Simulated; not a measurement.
# CsAs3: from a guess to a relaxed structure

The task: take a trial cell of CsAs3 to zero force and stress.

Method: DFT PBE, scalar-relativistic, plane waves, PAW.

## Step 1: The system as given

The structure is orthorhombic, space group Immm (No. 71). The conventional cell has a = 3.861 Å, b = 5.393 Å, c = 10.918 Å, α = 90.00°, β = 90.00°, γ = 90.00°. Cs (site symmetry mmm) has 12 As at 3.32 to 3.79 Å in its first shell of neighbours. Around As (site symmetry mm2) lie 10 As at 3.28 to 3.89 Å and 4 Cs at 3.40 to 3.79 Å. As (site symmetry mmm) is surrounded by 4 As at 3.28 Å and 4 Cs at 3.32 Å.

As a file:

```cif
data_structure
_symmetry_space_group_name_H-M 'P 1'
_symmetry_Int_Tables_number 1
_cell_length_a 6.3876
_cell_length_b 6.3876
_cell_length_c 6.3876
_cell_angle_alpha 144.815
_cell_angle_beta 130.057
_cell_angle_gamma 62.558
_cell_volume 113.69
loop_
_atom_site_label
_atom_site_type_symbol
_atom_site_fract_x
_atom_site_fract_y
_atom_site_fract_z
_atom_site_occupancy
Cs1 Cs 0.50000 0.00000 0.50000 1
As1 As 0.75659 0.75659 0.00000 1
As2 As 0.24341 0.24341 0.00000 1
As3 As 0.00000 0.50000 0.50000 1
```

Recipe of the guess: species swapped into a database cell of TiMo3 (Immm, No. 71), with Cs on the Ti sites and As on the Mo sites. The dimensions are guesses.

## Step 2: Probe: one point on a coarse mesh

input.yaml

```yaml
crystal:
  lattice:
    - [-1.93062571, 2.69661866, 5.45916144]
    - [1.93062571, -2.69661866, 5.45916144]
    - [1.93062571, 2.69661866, -5.45916144]
  atoms:
    - { symbol: Cs, position: [0.5, 0.0, 0.5] }
    - { symbol: As, position: [0.7565909, 0.7565909, 0.0] }
    - { symbol: As, position: [0.2434091, 0.2434091, 0.0] }
    - { symbol: As, position: [0.0, 0.5, 0.5] }
basis:
  ecutwfc: 420
kpoints:
  mp_grid: { grid: [6, 6, 6] }
hamiltonian:
  xc: pbe
scf:
  occupations: { method: gaussian, width: 0.1 }
  lower_state_search: "off"
output:
  forces: true
  stress: true
  eigenvalues: true
```

Launch:

```console
dft run input.yaml --threads 1 --pin off --max-ram 2560MiB --backend cpu --events-out ev --progress --plain --runs-dir out
```

What it wrote, shortened:

```text
[...]
SCF converged after 7 iterations
Free energy (F): -20236.595101 eV
[...]
E sigma→0 (E₀):  -20236.583992 eV
Entropy (-TS):   -0.022216 eV (-5.554 meV/atom)
Fermi energy:    7.756322 eV
[...]
--- Forces (eV/Å), atoms counted from 1 ---
  atom   1  Cs     0.00000000     0.00000000     0.00000000
  atom   2  As     0.00000000     0.00000000     1.37571839
  atom   3  As     0.00000000     0.00000000    -1.37571839
  atom   4  As     0.00000000     0.00000000     0.00000000
[...]
--- Stress (GPa, compression-positive) ---
       -1.467491       0.000000       0.000000
        0.000000      -0.389904       0.000000
        0.000000       0.000000      -4.546830
  P = ⅓ Tr σ = -2.1347 GPa (-21.347 kbar)
--- Band table (eV; the first three rows and the last of 46) ---
[...]
```

Run time: 17 s. Hardware: 1 thread of Arm Neoverse N1, shared host; peak memory 0.47 GiB.

Read-out: pressure -2.1 GPa, largest force 1.38 eV/Å, gap on this mesh none (metal). A cheap, loose relaxation comes first.

## Step 3: Coarse relaxation

input.yaml, as its differences from that of step 2:

```diff
@@ -23 +23,6 @@
   eigenvalues: true
+relax:
+  adjacent_minimum: "off"
+  f_tol: 0.04
+  max_steps: 70
+  cell: { stress_tol: 0.4 }
```

Launch:

```console
dft run input.yaml --threads 1 --pin off --max-ram 2560MiB --backend cpu --events-out ev --progress --plain --runs-dir out
```

What it wrote:

```text
Warning: RAYON_NUM_THREADS=1 ignored (pool sized by the plan → 1); use --threads N
Engine: dft, aarch64-unknown-linux-gnu
Pseudopotentials: kind: paw
Pseudopotential: Cs, paw, valence charge 9, recommended cutoff 420 eV (normal), Cs.paw
Pseudopotential: As, paw, valence charge 15, recommended cutoff 420 eV (normal), As.paw
Functional definition: PBE
  parameter kappa = 0.804
  parameter beta = 0.06672455060314922
  exchange = pbe_x(kappa = kappa, mu = beta*pi^2/3)
  correlation = pbe_c(beta = beta)
Crystal: 4 atoms, lattice volume = 113.685 Å³
Basis set: ecut = 420 eV, 2201 PW (Γ), exchange–correlation on 90×90×90 points (8 copies of the dense FFT grid, shifted against one another)
Bands: 33, of which v1, the nominal top of the filled ones, is band 27 counted from 1 (26 counted from 0)
Symmetry: 8 space group operations
Space group: Immm (ITA 71), of the structure as read, at distance tolerance 4.8e-5 Å
k-points: 46 of 216
Non-local potential: Cs, projectors of the file, l = 0: 3, l = 1: 2, l = 2: 2, l = 3: 2
Non-local potential: As, projectors of the file, l = 0: 2, l = 1: 2, l = 2: 3, l = 3: 1
PAW form: soft (Blöchl's): semilocal exchange-correlation on the pseudo side does not see the compensation charge
PAW one-centre angular grid: Cs, 194 points (default); XC on 64 Gauss nodes
PAW one-centre angular grid: As, 590 points (default); XC on 64 Gauss nodes
Initial density: superposition of atomic densities (neutral atoms: chi_scale 0, normalization atom), corrected by the library's trained network
Initial wavefunctions: pseudopotential atomic-orbital guess
Functional: x = pbe(κ = 0.804, μ = 0.2195149727645171), c = pbe(β = 0.06672455060314922)
SCF iter   1: F=—  HF=-20236.606559 eV  |F-HF|=—  |Δ(HF+E_count)|=         —  Δρ=5.09e-3  dr2=1.14e-1  ethr=1.77e-3  ⟨swp⟩=7.6  Hψ=6111  notcnv=0
preconditioner: auto → Kerker (q_TF=auto, 2.410 Å⁻¹)  [metal: Δε(μ)=0.005 eV  Ē_g=8.310 eV  σ=0.100 eV  W_gap=0.03  n_scr=34 (ndim 8)  ℏωp=16.3 eV  f_vac=0.000  D(μ)=4.17/eV (n_scr^D=34)]
SCF iter   2: F=—  HF=-20236.598457 eV  |F-HF|=—  |Δ(HF+E_count)|=   8.10e-3  Δρ=2.75e-3  dr2=3.46e-2  ethr=2.12e-4  ⟨swp⟩=1.0  Hψ=1886  notcnv=0
SCF iter   3: F=—  HF=-20236.595165 eV  |F-HF|=—  |Δ(HF+E_count)|=   3.29e-3  Δρ=4.92e-4  dr2=7.83e-4  ethr=6.40e-5  ⟨swp⟩=1.0  Hψ=1465  notcnv=0
SCF iter   4: F=—  HF=-20236.595089 eV  |F-HF|=—  |Δ(HF+E_count)|=   7.62e-5  Δρ=2.07e-4  dr2=5.57e-5  ethr=1.45e-6  ⟨swp⟩=2.0  Hψ=2656  notcnv=0
SCF iter   5: F=—  HF=-20236.595099 eV  |F-HF|=—  |Δ(HF+E_count)|=   9.81e-6  Δρ=5.85e-5  dr2=5.42e-6  ethr=1.03e-7  ⟨swp⟩=2.0  Hψ=2702  notcnv=0
SCF iter   6: F=—  HF=-20236.595100 eV  |F-HF|=—  |Δ(HF+E_count)|=   1.49e-6  Δρ=2.37e-5  dr2=8.39e-7  ethr=1.00e-8  ⟨swp⟩=2.7  Hψ=2256  notcnv=0
SCF iter   7: F=-20236.595101 eV  HF=-20236.595101 eV  |F-HF|=3.43e-8  |Δ(HF+E_count)|=   3.14e-7  Δρ=5.12e-6  dr2=4.15e-8  ethr=1.85e-10  ⟨swp⟩=6.7  Hψ=6980  notcnv=0
SCF 1 converged in 7 iterations: F = -20236.595101 eV  dr2 = 4.15e-8
relax step   1: F+E_penalty+E_count = -20236.59510058 eV  Δ(F+E_penalty+E_count) = +0.000e0 eV  max|allowed force component| = 1.376e0 eV/Å  Δτ_max = 0.0000 Å  P = -2.135 GPa  Ω = 113.685 Å³  (7 SCF iters, dr2 threshold 1.00e-7 eV, accepted)
Crystal: 4 atoms, lattice volume = 110.776 Å³
Basis set: ecut = 420 eV, 2171 PW (Γ), exchange–correlation on 90×90×90 points (8 copies of the dense FFT grid, shifted against one another)
Initial density: handed on by an earlier stage of this run
Initial wavefunctions: those handed on with the density
iter 1 solved again at ethr=1.49e-4 eV; its pass at ethr=3.10e-3 eV (dr2=8.03e-2 eV) is discarded
SCF iter   1: F=—  HF=-20237.158488 eV  |F-HF|=—  |Δ(HF+E_count)|=         —  Δρ=7.94e-3  dr2=8.00e-2  ethr=1.49e-4  ⟨swp⟩=1.0  Hψ=7887  notcnv=0
preconditioner: auto → Kerker (q_TF=auto, 2.420 Å⁻¹)  [metal: Δε(μ)=0.012 eV  Ē_g=8.503 eV  σ=0.100 eV  W_gap=0.07  n_scr=34 (ndim 8)  ℏωp=16.5 eV  f_vac=0.000  D(μ)=4.36/eV (n_scr^D=38)]
SCF iter   2: F=—  HF=-20237.146375 eV  |F-HF|=—  |Δ(HF+E_count)|=   1.21e-2  Δρ=4.51e-3  dr2=2.84e-2  ethr=1.48e-4  ⟨swp⟩=2.0  Hψ=1651  notcnv=0
SCF iter   3: F=—  HF=-20237.140846 eV  |F-HF|=—  |Δ(HF+E_count)|=   5.53e-3  Δρ=6.40e-4  dr2=8.70e-4  ethr=5.25e-5  ⟨swp⟩=2.5  Hψ=2465  notcnv=0
SCF iter   4: F=—  HF=-20237.140892 eV  |F-HF|=—  |Δ(HF+E_count)|=   4.61e-5  Δρ=1.74e-4  dr2=5.11e-5  ethr=1.61e-6  ⟨swp⟩=2.0  Hψ=2287  notcnv=0
SCF iter   5: F=—  HF=-20237.140837 eV  |F-HF|=—  |Δ(HF+E_count)|=   5.57e-5  Δρ=7.41e-5  dr2=1.65e-5  ethr=9.47e-8  ⟨swp⟩=2.0  Hψ=2304  notcnv=0
SCF iter   6: F=—  HF=-20237.140836 eV  |F-HF|=—  |Δ(HF+E_count)|=   2.69e-7  Δρ=2.91e-5  dr2=2.93e-6  ethr=3.05e-8  ⟨swp⟩=2.6  Hψ=2299  notcnv=0
SCF iter   7: F=—  HF=-20237.140836 eV  |F-HF|=—  |Δ(HF+E_count)|=   5.04e-7  Δρ=1.08e-5  dr2=4.18e-7  ethr=5.43e-9  ⟨swp⟩=2.0  Hψ=2752  notcnv=0
SCF iter   8: F=-20237.140836 eV  HF=-20237.140836 eV  |F-HF|=9.08e-8  |Δ(HF+E_count)|=   8.89e-8  Δρ=5.90e-6  dr2=5.99e-8  ethr=7.41e-10  ⟨swp⟩=5.1  Hψ=6204  notcnv=0
SCF 2 converged in 8 iterations: F = -20237.140836 eV  dr2 = 5.99e-8
relax step   2: F+E_penalty+E_count = -20237.14083579 eV  Δ(F+E_penalty+E_count) = -5.457e-1 eV  max|allowed force component| = 1.044e0 eV/Å  Δτ_max = 0.1949 Å  P = -1.556 GPa  Ω = 110.776 Å³  energy of the carried Pulay correction = +2.383e-4 eV  (8 SCF iters, dr2 threshold 4.00e-7 eV, accepted)
Crystal: 4 atoms, lattice volume = 107.739 Å³
Basis set: ecut = 420 eV, 2123 PW (Γ), exchange–correlation on 90×90×90 points (8 copies of the dense FFT grid, shifted against one another)
iter 1 solved again at ethr=1.24e-4 eV; its pass at ethr=3.10e-3 eV (dr2=6.71e-2 eV) is discarded
SCF iter   1: F=—  HF=-20237.718933 eV  |F-HF|=—  |Δ(HF+E_count)|=         —  Δρ=8.63e-3  dr2=6.69e-2  ethr=1.24e-4  ⟨swp⟩=1.0  Hψ=8417  notcnv=0
preconditioner: auto → Kerker (q_TF=auto, 2.432 Å⁻¹)  [metal: Δε(μ)=0.016 eV  Ē_g=8.798 eV  σ=0.100 eV  W_gap=0.09  n_scr=30 (ndim 8)  ℏωp=16.8 eV  f_vac=0.000  D(μ)=3.43/eV (n_scr^D=28)]
SCF iter   2: F=—  HF=-20237.705625 eV  |F-HF|=—  |Δ(HF+E_count)|=   1.33e-2  Δρ=4.83e-3  dr2=2.14e-2  ethr=1.24e-4  ⟨swp⟩=2.0  Hψ=1663  notcnv=0
SCF iter   3: F=—  HF=-20237.700655 eV  |F-HF|=—  |Δ(HF+E_count)|=   4.97e-3  Δρ=6.47e-4  dr2=6.89e-4  ethr=3.96e-5  ⟨swp⟩=2.0  Hψ=2792  notcnv=0
SCF iter   4: F=—  HF=-20237.700550 eV  |F-HF|=—  |Δ(HF+E_count)|=   1.05e-4  Δρ=3.55e-4  dr2=2.19e-4  ethr=1.28e-6  ⟨swp⟩=2.0  Hψ=2748  notcnv=0
SCF iter   5: F=—  HF=-20237.700550 eV  |F-HF|=—  |Δ(HF+E_count)|=   3.42e-7  Δρ=1.34e-4  dr2=4.91e-5  ethr=4.06e-7  ⟨swp⟩=2.3  Hψ=2768  notcnv=0
SCF iter   6: F=—  HF=-20237.700548 eV  |F-HF|=—  |Δ(HF+E_count)|=   2.56e-6  Δρ=4.85e-5  dr2=9.39e-6  ethr=9.10e-8  ⟨swp⟩=2.1  Hψ=2736  notcnv=0
SCF iter   7: F=—  HF=-20237.700545 eV  |F-HF|=—  |Δ(HF+E_count)|=   2.55e-6  Δρ=2.26e-5  dr2=1.47e-6  ethr=1.74e-8  ⟨swp⟩=2.0  Hψ=2765  notcnv=0
SCF iter   8: F=-20237.700545 eV  HF=-20237.700545 eV  |F-HF|=7.28e-12  |Δ(HF+E_count)|=   4.78e-7  Δρ=9.58e-6  dr2=1.67e-7  ethr=7.41e-10  ⟨swp⟩=6.9  Hψ=6901  notcnv=0
SCF 3 converged in 8 iterations: F = -20237.700545 eV  dr2 = 1.67e-7
relax step   3: F+E_penalty+E_count = -20237.70054459 eV  Δ(F+E_penalty+E_count) = -5.597e-1 eV  max|allowed force component| = 8.803e-1 eV/Å  Δτ_max = 0.1949 Å  P = -0.265 GPa  Ω = 107.739 Å³  energy of the carried Pulay correction = +4.938e-4 eV  (8 SCF iters, dr2 threshold 4.00e-7 eV, accepted)
[... from here on, the SCF cycles and remarks between the steps are left out ...]
relax step   4: F+E_penalty+E_count = -20238.23827737 eV  Δ(F+E_penalty+E_count) = -5.377e-1 eV  max|allowed force component| = 2.301e-1 eV/Å  Δτ_max = 0.1950 Å  P = +2.033 GPa  Ω = 105.949 Å³  energy of the carried Pulay correction = +6.477e-4 eV  (8 SCF iters, dr2 threshold 4.00e-7 eV, accepted)
relax step   5: F+E_penalty+E_count = -20238.45747476 eV  Δ(F+E_penalty+E_count) = -2.192e-1 eV  max|allowed force component| = 4.300e-1 eV/Å  Δτ_max = 0.0981 Å  P = +3.335 GPa  Ω = 107.241 Å³  energy of the carried Pulay correction = +5.364e-4 eV  (9 SCF iters, dr2 threshold 4.00e-7 eV, accepted)
relax step   6: F+E_penalty+E_count = -20238.58035755 eV  Δ(F+E_penalty+E_count) = -1.229e-1 eV  max|allowed force component| = 2.878e-1 eV/Å  Δτ_max = 0.0392 Å  P = +1.191 GPa  Ω = 111.677 Å³  energy of the carried Pulay correction = +1.638e-4 eV  (8 SCF iters, dr2 threshold 4.00e-7 eV, accepted)
relax step   7: F+E_penalty+E_count = -20238.63926934 eV  Δ(F+E_penalty+E_count) = -5.891e-2 eV  max|allowed force component| = 3.672e-2 eV/Å  Δτ_max = 0.0424 Å  P = +0.547 GPa  Ω = 115.583 Å³  energy of the carried Pulay correction = -1.522e-4 eV  (8 SCF iters, dr2 threshold 4.00e-7 eV, accepted)
relax step   8: F+E_penalty+E_count = -20238.64755208 eV  Δ(F+E_penalty+E_count) = -8.283e-3 eV  max|allowed force component| = 2.440e-2 eV/Å  Δτ_max = 0.0181 Å  P = +0.105 GPa  Ω = 118.164 Å³  energy of the carried Pulay correction = -3.552e-4 eV  (8 SCF iters, dr2 threshold 4.00e-7 eV, accepted)
relax step   9: F+E_penalty+E_count = -20238.67424176 eV  Δ(F+E_penalty+E_count) = -2.669e-2 eV  max|allowed force component| = 2.182e-2 eV/Å  Δτ_max = 0.0000 Å  P = +0.437 GPa  Ω = 118.164 Å³  stress off target by 9.85e-1 GPa  SCF on the basis re-selected at this cell (its energy is not comparable with the rows above)  (6 SCF iters)
relax step  10: F+E_penalty+E_count = -20238.68196457 eV  Δ(F+E_penalty+E_count) = -7.723e-3 eV  max|allowed force component| = 3.697e-3 eV/Å  Δτ_max = 0.0067 Å  P = +0.139 GPa  Ω = 120.257 Å³  energy of the carried Pulay correction = -1.715e-4 eV  (7 SCF iters, dr2 threshold 4.00e-7 eV, accepted)
iter 1 solved again at ethr=1.33e-7 eV; its pass at ethr=3.10e-3 eV (dr2=7.20e-5 eV) is discarded
SCF iter   1: F=—  HF=-20238.682142 eV  |F-HF|=—  |Δ(HF+E_count)|=         —  Δρ=1.77e-5  dr2=2.32e-7  ethr=1.33e-7  ⟨swp⟩=3.0  Hψ=10101  notcnv=0
preconditioner: auto → Kerker (q_TF=auto, 2.387 Å⁻¹)  [metal: Δε(μ)=0.025 eV  Ē_g=9.324 eV  σ=0.100 eV  W_gap=0.14  n_scr=32 (ndim 8)  ℏωp=15.9 eV  f_vac=0.001  D(μ)=1.85/eV (n_scr^D=6)]
SCF iter   2: F=—  HF=-20238.682129 eV  |F-HF|=—  |Δ(HF+E_count)|=   1.23e-5  Δρ=1.12e-5  dr2=1.40e-7  ethr=4.30e-10  ⟨swp⟩=2.1  Hψ=2761  notcnv=0
SCF iter   3: F=—  HF=-20238.682130 eV  |F-HF|=—  |Δ(HF+E_count)|=   8.39e-7  Δρ=6.22e-6  dr2=7.22e-8  ethr=2.58e-10  ⟨swp⟩=1.0  Hψ=1518  notcnv=0
SCF iter   4: F=—  HF=-20238.682130 eV  |F-HF|=—  |Δ(HF+E_count)|=   1.34e-7  Δρ=1.80e-6  dr2=6.20e-9  ethr=1.34e-10  ⟨swp⟩=2.0  Hψ=2033  notcnv=0
SCF iter   5: F=-20238.682130 eV  HF=-20238.682130 eV  |F-HF|=1.29e-9  |Δ(HF+E_count)|=   2.65e-8  Δρ=4.46e-7  dr2=1.04e-9  ethr=4.74e-12  ⟨swp⟩=5.1  Hψ=6014  notcnv=0
SCF 11 converged in 5 iterations: F = -20238.682130 eV  dr2 = 1.04e-9
relax step  11: F+E_penalty+E_count = -20238.68213025 eV  Δ(F+E_penalty+E_count) = -1.657e-4 eV  max|allowed force component| = 3.694e-3 eV/Å  Δτ_max = 0.0000 Å  P = +0.137 GPa  Ω = 120.257 Å³  stress off target by 3.86e-1 GPa  SCF on the basis re-selected at this cell (its energy is not comparable with the rows above)  (5 SCF iters)
basis re-selected at this cell: Δ(F+E_penalty+E_count) = -1.657e-4 eV, ΔP = -0.002 GPa vs the last step (what re-selecting the basis moved, of the pressure what is left beyond the Pulay correction that the steps carried, after the strain that the cell walked since its last selection, with what the two solves' SCF thresholds leave and, on support functions, any second-order correction that the steps lacked; it is no measure of the basis error at this ecutwfc). This SCF's stress stands 3.86e-1 GPa from its target on what of the cell is left free (relax.cell.stress_tol is 4.00e-1 GPa) and its largest allowed force component is 3.69e-3 eV/Å (relax.f_tol is 4.00e-2 eV/Å): within both
SCF converged after 5 iterations
Free energy (F): -20238.682130 eV
Harris-Foulkes:  -20238.682130 eV  (|F-HF|=1.29e-9)
Internal energy: -20238.672900 eV  (E = F + TS)
E sigma→0 (E₀):  -20238.677515 eV
Entropy (-TS):   -0.009230 eV (-2.308 meV/atom)
Fermi energy:    7.474649 eV
--- Per-component energies (eV) ---
  E_band       = -841.017763
  E_kinetic    = 449.497251
  E_local      = -6862.524079  (includes V_loc(G=0)·N_el)
  E_nonlocal   = -1981.720307
  E_hartree    = 3619.909512
  E_xc         = -410.876757
  E_vxc        = -362.703666  (∫ρ·V_xc dr)
  E_paw        = -10571.440396  (= ΣΔE_a)
  E_vpaw       = 676.614657  (= ΣTr[D̂ρ^β])
  E_aug_tail   = 0.000023  (compensation charges beyond the density's cutoff)
  E_ewald      = -4481.518149
  E_smearing   = -0.009230  (= −TS)
  E_closure    = 0.000000  (closes the sum)
  Σ components = -20238.682130   (vs F -20238.682130, Δ=0.00e0)
--- Forces (eV/Å), atoms counted from 1 ---
  atom   1  Cs     0.00000000     0.00000000     0.00000000
  atom   2  As     0.00000000     0.00000000    -0.00369361
  atom   3  As     0.00000000     0.00000000     0.00369361
  atom   4  As     0.00000000     0.00000000     0.00000000
  max |Σ_I F_I| component: 4.34e-19 eV/Å
--- Stress (GPa, compression-positive) ---
       -0.011209       0.000000       0.000000
        0.000000       0.386368       0.000000
        0.000000       0.000000       0.036738
  P = ⅓ Tr σ = 0.1373 GPa (1.373 kbar)
--- Band table (eV; the first three rows and the last of 46) ---
  k-point 0: bands = ["-28.3058", "-28.2843", "-28.2526", "-28.2506", "-28.2419", "-27.9714", "-27.9671", "-27.9518", "-27.9486", "-27.9483", "-27.9280", "-27.8955", "-27.8941", "-27.8928", "-27.8916", "-14.5672", "-5.8355", "-3.0611", "-1.5739", "-1.4437", "-0.2308", "-0.1931", "4.9941", "5.1355", "5.5629", "5.9686", "7.5749", "8.4172", "10.0624", "10.6633", "11.5274", "11.6047", "12.4746"]
  k-point 1: bands = ["-28.3028", "-28.2824", "-28.2527", "-28.2507", "-28.2424", "-27.9696", "-27.9667", "-27.9503", "-27.9489", "-27.9487", "-27.9345", "-27.8948", "-27.8936", "-27.8924", "-27.8918", "-14.4820", "-5.5401", "-2.8626", "-1.3945", "-1.3347", "-0.9290", "-0.3471", "4.1710", "4.9924", "5.0885", "5.4491", "7.3510", "9.1803", "9.2842", "10.9711", "12.0841", "12.3122", "12.5730"]
  k-point 2: bands = ["-28.2965", "-28.2791", "-28.2529", "-28.2505", "-28.2435", "-27.9658", "-27.9658", "-27.9500", "-27.9489", "-27.9473", "-27.9467", "-27.8964", "-27.8921", "-27.8918", "-27.8910", "-14.3022", "-4.6459", "-2.3576", "-2.1446", "-1.4214", "-1.1143", "-0.9905", "3.4093", "3.4582", "5.4685", "6.3535", "7.2336", "7.4697", "8.3524", "11.2102", "11.6596", "11.7992", "13.1117"]
  k-point 45: bands = ["-28.3058", "-28.2843", "-28.2526", "-28.2506", "-28.2419", "-27.9713", "-27.9672", "-27.9519", "-27.9492", "-27.9477", "-27.9280", "-27.8956", "-27.8939", "-27.8931", "-27.8913", "-14.5643", "-5.7132", "-3.6949", "-1.6247", "-1.1259", "-0.1984", "0.2960", "4.3683", "5.2823", "5.8736", "7.4299", "7.8260", "8.2309", "8.8652", "10.2373", "11.4311", "11.9705", "12.0890"]
--- Relaxed structure (9 steps of the walk, 9 accepted, 2 SCFs on fresh bases) ---
  F+E_penalty+E_count = -20238.68213025 eV   max|allowed force component| = 3.694e-3 eV/Å   (the final SCF, on the basis selected at the relaxed cell)
  cell:  # Å, volume = 120.2569 Å³
    - [-1.7509852373985602, 3.319416932485766, 5.172562959452419]
    - [1.7509852373985602, -3.319416932485766, 5.172562959452419]
    - [1.7509852373985602, 3.319416932485766, -5.172562959452419]
  atoms:
    - { symbol: Cs, position: [0.5, -5.163660535494827e-19, 0.5] }
    - { symbol: As, position: [0.8216995555659097, 0.8216995555659097, 0.0] }
    - { symbol: As, position: [0.17830044443409007, 0.17830044443409007, 0.0] }
    - { symbol: As, position: [-5.163660535494829e-19, 0.5, 0.5] }
```

It took 3.8 min on 1 thread of Arm Neoverse N1, shared host; peak memory 0.52 GiB.

Relaxation path:

| step | energy from step 1 (eV/cell) | largest force component (eV/Å) | pressure (GPa) | volume (Å³) |
| --- | --- | --- | --- | --- |
| 1 | 0.0000 | 1.3757 | -2.13 | 113.69 |
| 2 | -0.5457 | 1.0442 | -1.56 | 110.78 |
| 3 | -1.1054 | 0.8803 | -0.26 | 107.74 |
| 4 | -1.6432 | 0.2301 | 2.03 | 105.95 |
| 5 | -1.8624 | 0.4300 | 3.33 | 107.24 |
| 6 | -1.9853 | 0.2878 | 1.19 | 111.68 |
| 7 | -2.0442 | 0.0367 | 0.55 | 115.58 |
| 8 | -2.0525 | 0.0244 | 0.11 | 118.16 |
| 9 | -2.0791 | 0.0218 | 0.44 | 118.16 |
| 10 | -2.0869 | 0.0037 | 0.14 | 120.26 |
| 11 | -2.0870 | 0.0037 | 0.14 | 120.26 |

Step 1 is the start. Steps 9, 11 each repeat the geometry before them on a plane-wave basis chosen anew, so the energy can jump there without any move.

Lengths and angles in the start's conventional setting:

|  | before | after | change |
| --- | --- | --- | --- |
| a (Å) | 3.861 | 3.502 | -9.3 % |
| b (Å) | 5.393 | 6.639 | +23.1 % |
| c (Å) | 10.918 | 10.345 | -5.2 % |
| volume (Å³/atom) | 28.42 | 30.06 | +5.8 % |
| shortest distance (Å) | 3.285 | 2.543 | -22.6 % |
| space group (0.01 Å) | Immm | Immm | same |

Forces and stress were held to the start's 8 operations: a distortion of lower symmetry was not tested.

[end of part 1 of 2]
